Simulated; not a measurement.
# In2O3: rattled cells, part 2 of 2

This session takes In2O3 and sets out to compute energies and forces of randomly disturbed cells.

DFT LDA, scalar-relativistic, plane waves, PAW. The steps go on from the part before.

### 6 At rms move = 0.217 Å

Input file input.yaml:

```yaml
crystal:
  lattice:
    - [2.7263827646, 1.5511648894, 4.8090574419]
    - [-2.7635092144, 1.6021084726, 4.813454809]
    - [0.0255552123, -3.1010249182, 4.7940605423]
  atoms:
    - { symbol: In, position: [0.3783984736, 0.3182946127, 0.3764898443] }
    - { symbol: In, position: [0.1268362669, 0.186497656, 0.1848085636] }
    - { symbol: In, position: [0.6077248724, 0.6726978542, 0.6595596635] }
    - { symbol: In, position: [0.8580300981, 0.8371533637, 0.870075976] }
    - { symbol: O, position: [0.5108617459, 0.9766479074, 0.2518681775] }
    - { symbol: O, position: [0.3043708817, 0.5491078, 0.9228505577] }
    - { symbol: O, position: [0.9695679669, 0.2159462015, 0.5291501396] }
    - { symbol: O, position: [0.4566410183, 0.069489954, 0.7196018458] }
    - { symbol: O, position: [0.7367392686, 0.4234053916, 0.0374768117] }
    - { symbol: O, position: [0.0508294075, 0.7507592588, 0.4481184201] }
basis:
  ecutwfc: 420
kpoints:
  mp_grid: { grid: [6, 6, 6] }
hamiltonian:
  xc: lda
scf:
  occupations: { method: gaussian, width: 0.05 }
output:
  forces: true
  stress: true
  eigenvalues: true
```

The run is started by

```console
$ dft run input.yaml --threads 2 --pin off --max-ram 5120MiB --backend cpu --events-out ev --progress --plain --runs-dir out
```

Log:

```text
[... 36 lines left out ...]
SCF 1 converged in 10 iterations: F = -25155.718855 eV  dr2 = 6.49e-9
SCF converged after 10 iterations
Free energy (F): -25155.718855 eV
Harris-Foulkes:  -25155.718855 eV  (|F-HF|=8.22e-10)
Internal energy: -25155.718855 eV  (E = F + TS)
E sigma→0 (E₀):  -25155.718855 eV
Fermi energy:    9.689628 eV
--- Per-component energies (eV) ---
  E_band       = 25.802608
  E_kinetic    = 2048.341989
  E_local      = -6136.163318  (includes V_loc(G=0)·N_el)
  E_nonlocal   = 1803.297766
  E_hartree    = 2372.541019
  E_xc         = -1288.013218
  E_vxc        = -963.507464  (∫ρ·V_xc dr)
  E_paw        = -16970.140403  (= ΣΔE_a)
  E_vpaw       = -1471.265703  (= ΣTr[D̂ρ^β])
  E_aug_tail   = 0.015054  (compensation charges beyond the density's cutoff)
  E_ewald      = -6987.317419
  E_core_change = 1.719675  (= ΣΔE_core)
  E_smearing   = -0.000000  (= −TS)
  E_closure    = 0.000000  (closes the sum)
  Σ components = -25155.718855   (vs F -25155.718855, Δ=0.00e0)
--- Forces (eV/Å), atoms counted from 1 ---
  atom   1  In    -5.32436106     3.16919038     0.09932187
  atom   2  In     2.72021343     8.23501199   -11.10833538
  atom   3  In     3.93849536     7.37727056     3.11499034
  atom   4  In    -0.37198276     0.34039217    -0.34993220
  atom   5  O      4.03786774     0.79986157    -0.14536138
  atom   6  O     -3.94837535    -7.64961077    -4.93103048
  atom   7  O     -4.71715155    -8.25657410     7.65971854
  atom   8  O      2.31105106    -4.95050737     3.41645135
  atom   9  O      1.13985227     1.49399588     2.84893806
  atom  10  O      0.21438634    -0.55904240    -0.60475360
  max |Σ_I F_I| component: 1.21e-5 eV/Å
--- Stress (GPa, compression-positive) ---
        8.650447       2.661640       3.116936
        2.661640      36.187869      -6.845477
        3.116936      -6.845476      22.720914
  P = ⅓ Tr σ = 22.5197 GPa (225.197 kbar)
--- Band table (eV; the first three rows and the last of 112) ---
  k-point 0: bands = ["-9.5045", "-9.0016", "-8.5021", "-8.1715", "-7.6131", "-6.6346", "-3.7717", "-3.6585", "-3.5796", "-3.4914", "-3.4419", "-3.3794", "-3.3715", "-3.2211", "-3.1822", "-3.1430", "-3.0148", "-2.9918", "-2.9515", "-2.8329", "-2.7260", "-2.6089", "-2.3978", "-2.2566", "-1.4556", "-1.3907", "3.0342", "3.1303", "4.4931", "4.8211", "5.2746", "5.6713", "5.9616", "6.4031", "6.7586", "7.8482", "8.1786", "8.2186", "8.3521", "8.5396", "8.7932", "8.8723", "8.9656", "9.2041", "10.1710", "14.1109", "15.0944", "15.7463", "17.1468", "17.4332", "18.0510", "18.3720", "18.5354"]
  k-point 1: bands = ["-9.4514", "-9.0085", "-8.4994", "-8.1962", "-7.6313", "-6.6556", "-3.7596", "-3.6405", "-3.5793", "-3.5074", "-3.4601", "-3.4251", "-3.3105", "-3.2144", "-3.1974", "-3.0960", "-3.0114", "-2.9868", "-2.9371", "-2.8258", "-2.7128", "-2.6041", "-2.4562", "-2.2289", "-1.6124", "-1.4253", "3.0027", "3.3866", "4.3535", "4.8684", "5.1726", "5.8635", "6.1923", "6.7396", "7.0011", "7.1636", "7.9815", "8.0982", "8.2313", "8.5593", "8.6996", "8.7884", "8.9054", "9.1194", "10.9616", "14.2418", "15.0421", "15.5825", "16.7192", "17.4014", "18.0218", "18.4400", "18.7918"]
  k-point 2: bands = ["-9.3377", "-9.0162", "-8.4936", "-8.2575", "-7.6682", "-6.6980", "-3.7480", "-3.6224", "-3.5830", "-3.5185", "-3.4739", "-3.4343", "-3.2931", "-3.2117", "-3.1440", "-3.0508", "-3.0281", "-2.9853", "-2.9000", "-2.7881", "-2.7314", "-2.6385", "-2.4729", "-2.1592", "-1.8783", "-1.5618", "3.3005", "3.6027", "4.0634", "4.8824", "5.5361", "5.9355", "6.2181", "6.6989", "7.2436", "7.3405", "7.6516", "7.8781", "8.0524", "8.3416", "8.5407", "8.6833", "8.8613", "9.0680", "12.2519", "14.1557", "14.8982", "15.2832", "16.3593", "17.1243", "18.1770", "18.5317", "19.1047"]
  k-point 111: bands = ["-9.3344", "-8.9924", "-8.4714", "-8.2918", "-7.7116", "-6.7083", "-3.7748", "-3.6609", "-3.6223", "-3.5464", "-3.4627", "-3.4288", "-3.2553", "-3.2243", "-3.1659", "-3.1150", "-3.0355", "-2.9745", "-2.8852", "-2.7734", "-2.7385", "-2.5543", "-2.3227", "-2.0684", "-1.8955", "-1.6853", "3.2292", "3.9286", "4.8640", "5.2442", "5.5231", "5.7272", "6.1370", "6.3173", "6.6787", "7.0834", "7.5632", "7.8175", "7.8751", "7.9490", "8.3379", "8.7346", "8.9374", "9.1272", "12.6850", "13.5412", "15.4138", "16.2716", "16.8014", "17.2232", "17.7430", "18.3915", "18.7992"]
```

It took 84 s on 2 threads of Intel Xeon at 2.50GHz (Skylake/Cascade Lake), shared host; peak memory 0.76 GiB.

### 7 At rms move = 0.095 Å

Input file input.yaml:

```yaml
crystal:
  lattice:
    - [2.7981297527, 1.5498266569, 4.7615668186]
    - [-2.7753104875, 1.5123713398, 4.7608859488]
    - [-0.0210276235, -3.1205709099, 4.7804376024]
  atoms:
    - { symbol: In, position: [0.3564155733, 0.338295008, 0.3647930769] }
    - { symbol: In, position: [0.1525968021, 0.1168949137, 0.1424164064] }
    - { symbol: In, position: [0.6336614001, 0.6487712971, 0.640116558] }
    - { symbol: In, position: [0.8573483421, 0.8645159081, 0.8494535107] }
    - { symbol: O, position: [0.5327546761, 0.9431124163, 0.2761998802] }
    - { symbol: O, position: [0.2502152316, 0.5652306514, 0.9504234873] }
    - { symbol: O, position: [0.9689051335, 0.2678984839, 0.5179091147] }
    - { symbol: O, position: [0.4524623842, 0.044461915, 0.7523408268] }
    - { symbol: O, position: [0.743402167, 0.4613611235, 0.0364922462] }
    - { symbol: O, position: [0.0522382901, 0.749458283, 0.4698548928] }
basis:
  ecutwfc: 420
kpoints:
  mp_grid: { grid: [6, 6, 6] }
hamiltonian:
  xc: lda
scf:
  occupations: { method: gaussian, width: 0.05 }
output:
  forces: true
  stress: true
  eigenvalues: true
  write_density: true
  write_potential: true
  elf: true
  volumetric_format: npy
```

The run is started by

```console
$ dft run input.yaml --threads 2 --pin off --max-ram 5120MiB --backend cpu --events-out ev --progress --plain --runs-dir out
```

Log:

```text
Warning: RAYON_NUM_THREADS=2 ignored (pool sized by the plan → 2); use --threads N
[... 7 set-up lines as earlier in the session ...]
Crystal: 10 atoms, lattice volume = 123.597 Å³
Basis set: ecut = 420 eV, 2415 PW (Γ)
Bands: 54, of which v1, the nominal top of the filled ones, is band 44 counted from 1 (43 counted from 0)
[... 2 set-up lines as earlier in the session ...]
k-points: 112 of 216 (time reversal used)
[... 10 set-up lines as earlier in the session ...]
SCF iter   1: F=—  HF=-25160.752070 eV  |F-HF|=—  |Δ(HF+E_count)|=         —  Δρ=1.97e-2  dr2=4.05e-1  ethr=1.77e-3  ⟨swp⟩=6.2  Hψ=25500  notcnv=0  defer=43
preconditioner: auto → Resta (q_TF=auto, 2.578 Å⁻¹)  ε∞=4.8  [insulator: Δε(μ)=0.929 eV  Ē_g=16.118 eV  σ=0.050 eV  W_gap=1.00  n_scr=30 (ndim 8)  ℏωp=31.3 eV  f_vac=0.017  D(μ)=0.00/eV (n_scr^D=0)  ε∞_Penn≈4.8]
SCF iter   2: F=—  HF=-25160.639749 eV  |F-HF|=—  |Δ(HF+E_count)|=   1.12e-1  Δρ=5.36e-3  dr2=1.55e-2  ethr=4.60e-4  ⟨swp⟩=2.1  Hψ=9379  notcnv=0  defer=574
SCF iter   3: F=—  HF=-25160.634491 eV  |F-HF|=—  |Δ(HF+E_count)|=   5.26e-3  Δρ=2.15e-3  dr2=3.54e-3  ethr=1.77e-5  ⟨swp⟩=2.1  Hψ=10132  notcnv=0  defer=574
SCF iter   4: F=—  HF=-25160.633330 eV  |F-HF|=—  |Δ(HF+E_count)|=   1.16e-3  Δρ=5.72e-4  dr2=2.84e-4  ethr=4.02e-6  ⟨swp⟩=2.1  Hψ=9960  notcnv=0  defer=574
SCF iter   5: F=—  HF=-25160.633312 eV  |F-HF|=—  |Δ(HF+E_count)|=   1.79e-5  Δρ=3.92e-4  dr2=1.60e-4  ethr=3.23e-7  ⟨swp⟩=2.0  Hψ=10327  notcnv=0  defer=574
SCF iter   6: F=—  HF=-25160.633282 eV  |F-HF|=—  |Δ(HF+E_count)|=   3.00e-5  Δρ=6.58e-5  dr2=4.63e-6  ethr=1.82e-7  ⟨swp⟩=2.0  Hψ=8885  notcnv=0  defer=574
SCF iter   7: F=—  HF=-25160.633284 eV  |F-HF|=—  |Δ(HF+E_count)|=   1.45e-6  Δρ=3.51e-5  dr2=1.35e-6  ethr=5.26e-9  ⟨swp⟩=2.0  Hψ=7775  notcnv=0  defer=574
SCF iter   8: F=—  HF=-25160.633284 eV  |F-HF|=—  |Δ(HF+E_count)|=   2.35e-7  Δρ=9.88e-6  dr2=1.12e-7  ethr=1.54e-9  ⟨swp⟩=2.0  Hψ=9842  notcnv=0  defer=574
SCF iter   9: F=-25160.633284 eV  HF=-25160.633284 eV  |F-HF|=3.51e-9  |Δ(HF+E_count)|=   3.01e-9  Δρ=2.72e-6  dr2=1.05e-8  ethr=1.14e-10  ⟨swp⟩=13.8  Hψ=41561  notcnv=0
SCF 1 converged in 9 iterations: F = -25160.633284 eV  dr2 = 1.05e-8
SCF converged after 9 iterations
Free energy (F): -25160.633284 eV
Harris-Foulkes:  -25160.633284 eV  (|F-HF|=3.51e-9)
Internal energy: -25160.633284 eV  (E = F + TS)
E sigma→0 (E₀):  -25160.633284 eV
Fermi energy:    9.631332 eV
--- Per-component energies (eV) ---
  E_band       = 36.926797
  E_kinetic    = 2035.390807
  E_local      = -5842.505112  (includes V_loc(G=0)·N_el)
  E_nonlocal   = 1798.249905
  E_hartree    = 2237.724657
  E_xc         = -1284.273172
  E_vxc        = -959.072024  (∫ρ·V_xc dr)
  E_paw        = -16968.918189  (= ΣΔE_a)
  E_vpaw       = -1470.601736  (= ΣTr[D̂ρ^β])
  E_aug_tail   = 0.014922  (compensation charges beyond the density's cutoff)
  E_ewald      = -7138.036777
  E_core_change = 1.719675  (= ΣΔE_core)
  E_smearing   = -0.000000  (= −TS)
  E_closure    = 0.000000  (closes the sum)
  Σ components = -25160.633284   (vs F -25160.633284, Δ=0.00e0)
--- Forces (eV/Å), atoms counted from 1 ---
  atom   1  In    -0.97380584     1.24576665     1.00164719
  atom   2  In    -1.84725989     0.91064811     0.62039783
  atom   3  In     1.90767189    -0.55374406     0.71048586
  atom   4  In     0.25852117    -0.71195195     0.59954049
  atom   5  O     -0.18837639     2.24828125    -1.07353036
  atom   6  O     -0.19277927    -0.87450342    -0.81032776
  atom   7  O     -0.52215792    -1.46956848    -0.75526573
  atom   8  O      0.23400267     0.14042139     0.54328781
  atom   9  O      0.76237296    -0.48185843     0.33600157
  atom  10  O      0.56180836    -0.45349038    -1.17223791
  max |Σ_I F_I| component: 2.26e-6 eV/Å
--- Stress (GPa, compression-positive) ---
       -2.612771      -1.938138       0.969464
       -1.938138       8.542510      -0.301519
        0.969464      -0.301519       3.037264
  P = ⅓ Tr σ = 2.9890 GPa (29.890 kbar)
--- Band table (eV; the first three rows and the last of 112) ---
  k-point 0: bands = ["-8.7725", "-7.9822", "-7.7155", "-7.6534", "-7.2822", "-7.1488", "-3.3890", "-3.3671", "-3.2471", "-3.1961", "-3.1790", "-3.0777", "-3.0423", "-3.0194", "-3.0037", "-2.9894", "-2.8567", "-2.8320", "-2.8071", "-2.7703", "-2.6966", "-2.6197", "-2.4725", "-2.3299", "-1.6635", "-1.5482", "3.0891", "3.3079", "4.5578", "4.8414", "5.3546", "5.8732", "6.0371", "6.2596", "6.3240", "8.0396", "8.1293", "8.3181", "8.4196", "8.6355", "8.6886", "8.7298", "8.7926", "9.0771", "10.1855", "14.0948", "15.1967", "15.9077", "17.9202", "18.1073", "18.2822", "18.3631", "18.6878", "19.0109"]
  k-point 1: bands = ["-8.6887", "-7.9873", "-7.7405", "-7.6514", "-7.3311", "-7.1664", "-3.3805", "-3.3469", "-3.2609", "-3.2055", "-3.1824", "-3.0837", "-3.0702", "-3.0167", "-2.9796", "-2.9567", "-2.8813", "-2.8503", "-2.7932", "-2.7645", "-2.7080", "-2.5755", "-2.4733", "-2.3159", "-1.7142", "-1.6624", "3.1326", "3.3852", "4.3986", "5.0088", "5.2251", "5.9086", "6.3024", "6.6399", "6.7750", "7.2851", "7.9384", "8.0780", "8.3375", "8.5036", "8.6177", "8.7172", "8.8322", "8.9317", "11.0709", "14.3394", "15.0999", "15.6529", "17.4124", "17.6976", "18.1116", "18.3036", "19.0897", "19.4028"]
  k-point 2: bands = ["-8.4690", "-8.0199", "-7.7970", "-7.6775", "-7.4166", "-7.2059", "-3.3659", "-3.3372", "-3.2478", "-3.2108", "-3.1593", "-3.1205", "-3.0950", "-3.0182", "-2.9579", "-2.9229", "-2.9035", "-2.8743", "-2.8269", "-2.7607", "-2.6879", "-2.5792", "-2.3700", "-2.2562", "-1.9869", "-1.7640", "3.4617", "3.5441", "3.9833", "5.1029", "5.6860", "5.9604", "6.2108", "6.8528", "7.0690", "7.3058", "7.6340", "7.7780", "8.1794", "8.3234", "8.4412", "8.5025", "8.8208", "8.9674", "12.4623", "14.3963", "14.9037", "15.2285", "16.8338", "17.3299", "18.0641", "18.4654", "18.9931", "19.2129"]
  k-point 111: bands = ["-8.2615", "-8.2015", "-7.8130", "-7.7276", "-7.3761", "-7.2646", "-3.3283", "-3.2949", "-3.2580", "-3.2361", "-3.2033", "-3.1955", "-3.0843", "-3.0781", "-3.0564", "-3.0092", "-2.7881", "-2.7718", "-2.7552", "-2.7127", "-2.6700", "-2.5830", "-2.2654", "-2.0850", "-2.0676", "-1.9807", "3.6124", "3.7882", "5.1270", "5.1322", "5.7704", "5.8744", "5.9168", "6.0223", "6.7429", "6.9344", "7.5649", "7.6746", "7.9002", "7.9805", "8.5846", "8.6460", "8.8380", "8.9356", "13.1973", "13.2586", "15.6915", "16.2483", "17.0245", "17.1162", "18.2046", "18.3493", "18.7833", "18.9960"]
```

Run time: 91 s. Hardware: 2 threads of Intel Xeon at 2.50GHz (Skylake/Cascade Lake), shared host; peak memory 0.75 GiB.

Density in a lattice plane of the grid's cell (edges 5.74 and 5.71 Å, at 0.044 of the third edge), which holds O.

Values in e/Å³, 12 rows by 12 columns:
```
0.03 0.04 0.12 0.41 0.92 0.78 0.28 0.17 0.31 0.39 0.21 0.07
0.08 0.04 0.07 0.35 2.10 4.36 1.69 0.34 0.40 0.93 0.75 0.25
0.22 0.09 0.05 0.17 1.33 6.38 5.82 1.09 0.33 0.71 1.11 0.57
0.41 0.21 0.08 0.08 0.33 1.86 3.88 1.55 0.33 0.25 0.49 0.54
0.37 0.31 0.15 0.08 0.13 0.30 0.65 0.60 0.23 0.11 0.15 0.26
0.21 0.23 0.16 0.11 0.15 0.20 0.21 0.18 0.11 0.07 0.08 0.14
0.23 0.23 0.16 0.14 0.28 0.44 0.31 0.14 0.07 0.05 0.08 0.15
0.52 0.97 0.59 0.24 0.47 1.40 1.35 0.40 0.10 0.05 0.07 0.19
0.70 3.49 4.09 1.10 0.45 1.58 3.45 1.41 0.25 0.06 0.05 0.14
0.34 3.04 8.00 4.31 0.69 0.57 1.74 1.71 0.45 0.09 0.04 0.07
0.10 0.68 3.22 3.87 1.08 0.25 0.37 0.57 0.36 0.12 0.04 0.04
0.03 0.10 0.39 0.87 0.65 0.25 0.14 0.18 0.22 0.15 0.07 0.03
```
Columns run along the first of these edges and rows up along the second, over one cell in 12 and 12 even steps from the bottom left corner. Atoms in the plane (fractional): O at (0.45, 0.75).

ELF in the same plane.

Ten even steps from '0' (0.01) to '9' (0.82):
```
000112233432111111111000
000013578887521112221110
000013699999862122222211
110002589866996212222211
221000379964699511222221
332100147997799831122222
344310013799999852111112
345420001247888752001112
344421000012355531000012
123210001111112210000001
111110012221110000000011
111110024665421000000111
122211136898864200000111
222222125999998520000111
221001213899999852000011
221000121489999974100011
222000022148999985200001
122210012114688875310000
012221122111245543210000
001122221110011211110000
```
Columns run along the first of these edges and rows up along the second, over one cell in 24 and 20 even steps from the bottom left corner. Atoms in the plane (fractional): O at (0.45, 0.75).

Both are smooth fields of the valence electrons: close to the nuclei they are not physical.

Maxima of ELF outside the ion cores: 0.84 in the shell around O, 0.6 Å from O.

### 8 All points together

Collected from the runs (energy zero: the undisturbed cell):

| rms move (Å) | ΔE (meV/atom) | largest force (eV/Å) | shortest distance (Å) | pressure (GPa) | gap on the mesh (eV) |
| --- | --- | --- | --- | --- | --- |
| 0.000 | 0.0 | 0.00 | 2.11 | 0.0 | 1.29 |
| 0.095 | 73.5 | 2.50 | 1.97 | 3.0 | 1.11 |
| 0.217 | 565.0 | 14.09 | 1.71 | 22.5 | 0.97 |
| 0.245 | 1012.7 | 34.55 | 1.50 | 31.4 | 0.38 |
| 0.264 | 664.0 | 12.09 | 1.79 | 27.3 | 0.75 |

### 9 What came out

What follows sums up all 2 parts.

```
      quantity                                      value
costliest cell  1012.7 meV/atom at an rms move of 0.245 Å
```

**Reading.** The cost runs from 73.5 to 1012.7 meV/atom. Energy over the square of the rms move lies between 8.1 and 16.9 eV/Å² per atom; a harmonic solid under isotropic random moves would keep it roughly constant, while strain and close contacts change it. The gap on the mesh stays between 0.38 and 1.29 eV. Where forces pass 15 eV/Å atoms stand far too close, the PAW spheres overlap strongly and those numbers are rough.

Spin-orbit coupling is left out, though the cell holds In; it can move the gap.
